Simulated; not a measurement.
# MgHSe+ (triplet): correlated methods under varied settings

Aim: run MgHSe+ (triplet) at one geometry under a spread of methods and options, and see what each costs and gives.

Method: the settings change from run to run; program: unnamed code, Gaussian basis.

34 further runs of the same task are left out: 14 for a known fault of the program, 7 that didn't finish, 13 set aside as unsound or not needed. Runs told in other sessions of the task aren't counted.

### Step 1. The geometry

The geometry is a PBE0/def2-TZVP stationary point (not a proven minimum) of the parent state, kept for this charge and spin. No spin-orbit coupling is included. The filled d shell of Se may be among the frozen orbitals whatever the setting's name suggests.

3 atoms, charge 1, spin multiplicity 3.

Atoms are counted from 1 here; the program's logs count them from 0.

Bond lengths: Se1–Mg2 2.434 Å, Mg2–H3 1.695 Å. Angles: Se1–Mg2–H3 180.0°.

### Step 2. CCSD on ROHF/cc-pVDZ

in.yaml

```yaml
crystal:
  periodic: [false, false, false]
  atoms:
    - {symbol: Se, position_ang: [0.000000, 0.000000, 2.187600]}
    - {symbol: Mg, position_ang: [0.000000, 0.000000, -0.246500]}
    - {symbol: H, position_ang: [0.000000, 0.000000, -1.941100]}
basis:
  gaussian: {orbitals: cc-pVDZ}
total_charge: 1
magnetization: {spin_polarized: false, initial_magnetization: 2}
correlation: {method: ccsd, electrons: valence}
accuracy: high
output: {forces: true}
```

Run with:

```bash
> dft run in.yaml --threads 1 --pin off --events-out ev --progress --plain --max-ram 2393MiB
```

Log:

```text
Functional definition: HF
  name "HF"
  cite "Fock, Z. Phys. 61, 126 (1930) doi:10.1007/BF01340294"
  parent pbe
  exchange = exact_x
  correlation = 0
958 factors; integrals over basis functions are off by at most 4.6e-9 eV
mean field evaluation 1: about -70738.6929 eV, gradient 1.6e1 eV
mean field evaluation 2: about -70738.7208 eV, gradient 1.6e1 eV
mean field evaluation 4: about -70741.4519 eV, gradient 1.1e1 eV
mean field evaluation 8: about -70742.2986 eV, gradient 3.0e-1 eV
mean field evaluation 16: about -70738.6929 eV, gradient 1.6e1 eV
mean field evaluation 32: about -70741.1550 eV, gradient 3.6e-8 eV
mean field evaluation 64: about -70742.2013 eV, gradient 1.4e0 eV
mean field evaluation 96: about -70739.9505 eV, gradient 9.6e0 eV
mean field evaluation 128: about -70738.7432 eV, gradient 2.7e-3 eV
mean field evaluation 160: about -70739.0696 eV, gradient 5.5e0 eV
mean field evaluation 192: about -70738.7432 eV, gradient 6.5e-4 eV
mean field evaluation 224: about -70739.2228 eV, gradient 3.5e0 eV
mean field -70742.29939565 eV, -2599.7315519374 hartree, gradient 1.9e-8 eV, S^2 2.000000; 9 other end points of the search recorded, 0 dependent functions left out
mean field evaluation 256: about -70740.7655 eV, gradient 7.2e0 eV
mean field evaluation 288: about -70740.4494 eV, gradient 6.4e0 eV
mean field evaluation 320: about -70741.3205 eV, gradient 1.0e-1 eV
determinant -70742.29939565 eV, -2599.7315519374 hartree, with singles and doubles -70746.27401861 eV, -2599.8776166370 hartree
determinant -70741.15504818 eV, -2599.6894979433 hartree, with singles and doubles -70745.29739797 eV, -2599.8417264906 hartree
determinant -70740.71597383 eV, -2599.6733622588 hartree, with singles and doubles -70745.15537148 eV, -2599.8365071132 hartree
determinant -70740.62409369 eV, -2599.6699857258 hartree, with singles and doubles -70745.23710937 eV, -2599.8395109254 hartree
10 core orbitals not correlated: weight in the atoms' cores, before any rotation towards them, 1.000 or more for the frozen orbitals, at most 0.000 for the correlated occupied ones
reference -70742.29939565 eV, -2599.7315519374 hartree; 14, 12 occupied and 26, 28 virtual orbitals, 958 factors
second order -3.25175013 eV of doubles, -0.08161431 eV of singles
cycle   1  -3.97456837 eV  change    5.5e-5 eV  update   2.6e-4
cycle   2  -3.97456881 eV  change   -4.4e-7 eV  update   1.6e-4
cycle   3  -3.97454954 eV  change    1.9e-5 eV  update   8.3e-5
cycle   4  -3.97454543 eV  change    4.1e-6 eV  update   3.6e-5
cycle   5  -3.97456927 eV  change   -2.4e-5 eV  update   1.1e-5
cycle   6  -3.97457360 eV  change   -4.3e-6 eV  update   5.4e-6
cycle   7  -3.97456866 eV  change    4.9e-6 eV  update   2.2e-6
cycle   8  -3.97456768 eV  change    9.8e-7 eV  update   6.0e-7
cycle   9  -3.97456775 eV  change   -7.2e-8 eV  update   2.1e-7
cycle  10  -3.97456782 eV  change   -6.8e-8 eV  update   7.1e-8
cycle  11  -3.97456789 eV  change   -6.8e-8 eV  update   3.3e-8
cycle  12  -3.97456789 eV  change   -7.0e-9 eV  update   1.9e-8
cycle  13  -3.97456768 eV  change    2.1e-7 eV  update   6.6e-8
cycle  14  -3.97456762 eV  change    5.9e-8 eV  update   2.0e-8
cycle  15  -3.97456762 eV  change  -1.8e-10 eV  update   5.1e-9
cycle  16  -3.97456762 eV  change   2.5e-10 eV  update   2.0e-9
the calculation of the forces begins
Total energy: -70746.27396327 eV, -2599.8776146035 hartree
Atom 0 at     0.000000     0.000000     2.187600 Å, force     0.000000     0.000000     1.977404 eV/Å
Atom 1 at     0.000000     0.000000    -0.246500 Å, force    -0.000000    -0.000000    -2.233570 eV/Å
Atom 2 at     0.000000     0.000000    -1.941100 Å, force     0.000000     0.000000     0.256166 eV/Å
Dipole moment:    -0.000000    -0.000000    -0.119306 e Å
```

Wall time 41 s (1 thread of Arm Neoverse N1, shared host); peak memory 0.26 GiB.

From the report: correlation -3.9746 eV; T1 0.009; largest double amplitude 0.06.

### Step 3. CCSD(T) on ROHF/cc-pVDZ

in.yaml, as its differences from that of step 2:

```diff
@@ -10,4 +10,4 @@
 magnetization: {spin_polarized: false, initial_magnetization: 2}
-correlation: {method: ccsd, electrons: valence}
-accuracy: high
+correlation: {method: ccsd_t, electrons: outside_noble_gas}
+scf: {lower_state_search: off}
 output: {forces: true}
```

Same command.

Log:

```text
Functional definition: HF
  name "HF"
  cite "Fock, Z. Phys. 61, 126 (1930) doi:10.1007/BF01340294"
  parent pbe
  exchange = exact_x
  correlation = 0
these checks for a lower state are left out or cut short: starts, cluster_reference, orbital_swaps, neighbouring_geometries, increment
532 factors; integrals over basis functions are off by at most 9.5e-4 eV
mean field evaluation 1: about -70738.6983 eV, gradient 1.6e1 eV
mean field evaluation 2: about -70738.7210 eV, gradient 1.6e1 eV
mean field evaluation 4: about -70741.4523 eV, gradient 1.1e1 eV
mean field evaluation 8: about -70742.2989 eV, gradient 3.0e-1 eV
mean field -70742.29933533 eV, -2599.7315497208 hartree, gradient 2.7e-6 eV, S^2 2.000000; 0 other end points of the search recorded, 0 dependent functions left out
19 core orbitals not correlated: weight in the atoms' cores, before any rotation towards them, 1.000 or more for the frozen orbitals, at most 0.000 for the correlated occupied ones
reference -70742.29933533 eV, -2599.7315497208 hartree; 5, 3 occupied and 26, 28 virtual orbitals, 532 factors
second order -2.74133394 eV of doubles, -0.07409706 eV of singles
cycle   1  -3.31058852 eV  change   -4.9e-1 eV  update   5.3e-2
cycle   2  -3.47607667 eV  change   -1.7e-1 eV  update   2.0e-2
cycle   3  -3.48679297 eV  change   -1.1e-2 eV  update   6.6e-3
cycle   4  -3.48679681 eV  change   -3.8e-6 eV  update   2.3e-3
cycle   5  -3.48643318 eV  change    3.6e-4 eV  update   8.2e-4
cycle   6  -3.48635348 eV  change    8.0e-5 eV  update   2.5e-4
cycle   7  -3.48640013 eV  change   -4.7e-5 eV  update   1.2e-4
cycle   8  -3.48642874 eV  change   -2.9e-5 eV  update   6.3e-5
cycle   9  -3.48641453 eV  change    1.4e-5 eV  update   2.3e-5
cycle  10  -3.48641766 eV  change   -3.1e-6 eV  update   9.2e-6
cycle  11  -3.48641761 eV  change    5.3e-8 eV  update   4.4e-6
cycle  12  -3.48641811 eV  change   -5.0e-7 eV  update   1.7e-6
cycle  13  -3.48641729 eV  change    8.2e-7 eV  update   5.5e-7
perturbative correction -0.04806231 eV, -0.0017662573 hartree
the calculation of the forces begins
mean field evaluation 16: about -70742.2993 eV, gradient 2.7e-6 eV
Total energy: -70745.83381493 eV, -2599.8614394503 hartree
Atom 0 at     0.000000     0.000000     2.187600 Å, force    -0.000000    -0.000000     2.040502 eV/Å
Atom 1 at     0.000000     0.000000    -0.246500 Å, force    -0.000000     0.000000    -2.280742 eV/Å
Atom 2 at     0.000000     0.000000    -1.941100 Å, force     0.000000    -0.000000     0.240240 eV/Å
Dipole moment:     0.000000     0.000000    -0.113477 e Å
Checks for a lower state left out: starts, cluster_reference, orbital_swaps, neighbouring_geometries, increment
```

Run time: 3.8 s. Hardware: 1 thread of Arm Neoverse N1, shared host.

From the report: correlation -3.5345 eV; T1 0.016; largest double amplitude 0.06.

### Step 4. CCSDT on ROHF/6-31G*

in.yaml

```yaml
crystal:
  periodic: [false, false, false]
  atoms:
    - {symbol: Se, position_ang: [0.000000, 0.000000, 2.187600]}
    - {symbol: Mg, position_ang: [0.000000, 0.000000, -0.246500]}
    - {symbol: H, position_ang: [0.000000, 0.000000, -1.941100]}
basis:
  gaussian: {orbitals: "6-31G*", point_charges: [{charge: 0.50, position_ang: [3.578, -0.753, 0.371]}]}
total_charge: 1
magnetization: {spin_polarized: false, initial_magnetization: 2}
correlation: {method: ccsdt, electrons: outside_noble_gas}
```

Same command.

Log:

```text
Functional definition: HF
  name "HF"
  cite "Fock, Z. Phys. 61, 126 (1930) doi:10.1007/BF01340294"
  parent pbe
  exchange = exact_x
  correlation = 0
830 factors; integrals over basis functions are off by at most 1.8e-7 eV
mean field evaluation 1: about -70728.9217 eV, gradient 1.9e1 eV
mean field evaluation 2: about -70728.9521 eV, gradient 1.9e1 eV
mean field evaluation 4: about -70731.7043 eV, gradient 1.2e1 eV
mean field evaluation 8: about -70732.6351 eV, gradient 8.3e-1 eV
mean field evaluation 16: about -70732.6429 eV, gradient 3.0e-6 eV
mean field evaluation 32: about -70732.0710 eV, gradient 3.1e0 eV
mean field evaluation 64: about -70731.0811 eV, gradient 4.2e-1 eV
mean field evaluation 96: about -70730.2538 eV, gradient 1.2e1 eV
mean field evaluation 128: about -70731.4797 eV, gradient 2.6e-1 eV
mean field evaluation 160: about -70729.3673 eV, gradient 1.4e1 eV
mean field evaluation 192: about -70731.5799 eV, gradient 6.4e-3 eV
mean field evaluation 224: about -70731.4805 eV, gradient 1.7e-3 eV
mean field evaluation 256: about -70729.1164 eV, gradient 9.0e-1 eV
mean field evaluation 288: about -70726.8918 eV, gradient 1.1e0 eV
mean field evaluation 320: about -70732.6375 eV, gradient 6.1e-1 eV
mean field evaluation 352: about -70731.4805 eV, gradient 8.4e-3 eV
mean field evaluation 384: about -70729.1183 eV, gradient 1.9e-1 eV
mean field evaluation 416: about -70731.4805 eV, gradient 4.9e-4 eV
mean field -70732.64287042 eV, -2599.3766811805 hartree, gradient 3.0e-6 eV, S^2 2.000000; 13 other end points of the search recorded, 0 dependent functions left out
mean field evaluation 448: about -70732.7662 eV, gradient 2.8e-1 eV
mean field evaluation 480: about -70731.0936 eV, gradient 6.0e0 eV
determinant -70732.64287042 eV, -2599.3766811805 hartree, with singles and doubles -70735.98677547 eV, -2599.4995674245 hartree
determinant -70731.57995998 eV, -2599.3376199426 hartree, with singles and doubles -70735.12251899 eV, -2599.4678065849 hartree
determinant -70731.48052991 eV, -2599.3339659549 hartree, with singles and doubles -70735.02080730 eV, -2599.4640687492 hartree
determinant -70731.13937602 eV, -2599.3214287806 hartree, with singles and doubles -70734.98241034 eV, -2599.4626576868 hartree
determinant -70731.07367250 eV, -2599.3190142206 hartree, with singles and doubles -70735.14971846 eV, -2599.4688061469 hartree
determinant -70731.02212895 eV, -2599.3171200303 hartree, with singles and doubles -70734.89335130 eV, -2599.4593848276 hartree
determinant -70730.94327935 eV, -2599.3142223609 hartree, with singles and doubles -70734.97942203 eV, -2599.4625478685 hartree
19 core orbitals not correlated: weight in the atoms' cores, before any rotation towards them, 1.000 or more for the frozen orbitals, at most 0.000 for the correlated occupied ones
reference -70732.64287042 eV, -2599.3766811805 hartree; 5, 3 occupied and 32, 34 virtual orbitals, 830 factors
second order -2.60619637 eV of doubles, -0.07810731 eV of singles
cycle   1  -3.15341846 eV  change   -4.7e-1 eV  update   5.9e-2
cycle   2  -3.38843928 eV  change   -2.4e-1 eV  update   2.7e-2
cycle   3  -3.40670773 eV  change   -1.8e-2 eV  update   1.0e-2
cycle   4  -3.40732414 eV  change   -6.2e-4 eV  update   4.7e-3
cycle   5  -3.40672008 eV  change    6.0e-4 eV  update   1.8e-3
cycle   6  -3.40674593 eV  change   -2.6e-5 eV  update   9.8e-4
cycle   7  -3.40713115 eV  change   -3.9e-4 eV  update   6.0e-4
cycle   8  -3.40732387 eV  change   -1.9e-4 eV  update   3.5e-4
cycle   9  -3.40727105 eV  change    5.3e-5 eV  update   2.4e-4
cycle  10  -3.40726316 eV  change    7.9e-6 eV  update   1.7e-4
cycle  11  -3.40730305 eV  change   -4.0e-5 eV  update   1.2e-4
cycle  12  -3.40731480 eV  change   -1.2e-5 eV  update   9.0e-5
cycle  13  -3.40731818 eV  change   -3.4e-6 eV  update   7.0e-5
cycle  14  -3.40728998 eV  change    2.8e-5 eV  update   4.7e-5
cycle  15  -3.40727297 eV  change    1.7e-5 eV  update   2.6e-5
cycle  16  -3.40727061 eV  change    2.4e-6 eV  update   1.2e-5
cycle  17  -3.40727199 eV  change   -1.4e-6 eV  update   6.3e-6
cycle  18  -3.40727246 eV  change   -4.7e-7 eV  update   3.4e-6
cycle  19  -3.40727252 eV  change   -5.7e-8 eV  update   1.9e-6
cycle  20  -3.40727216 eV  change    3.6e-7 eV  update   1.1e-6
cycle  21  -3.40727185 eV  change    3.1e-7 eV  update   6.8e-7
Total energy: -70736.05014226 eV, -2599.5018961113 hartree
```

Wall time 36 s (1 thread of Arm Neoverse N1, shared host).

From the report: correlation -3.4073 eV; T1 0.021; largest double amplitude 0.06.

[end of part 1 of 2]
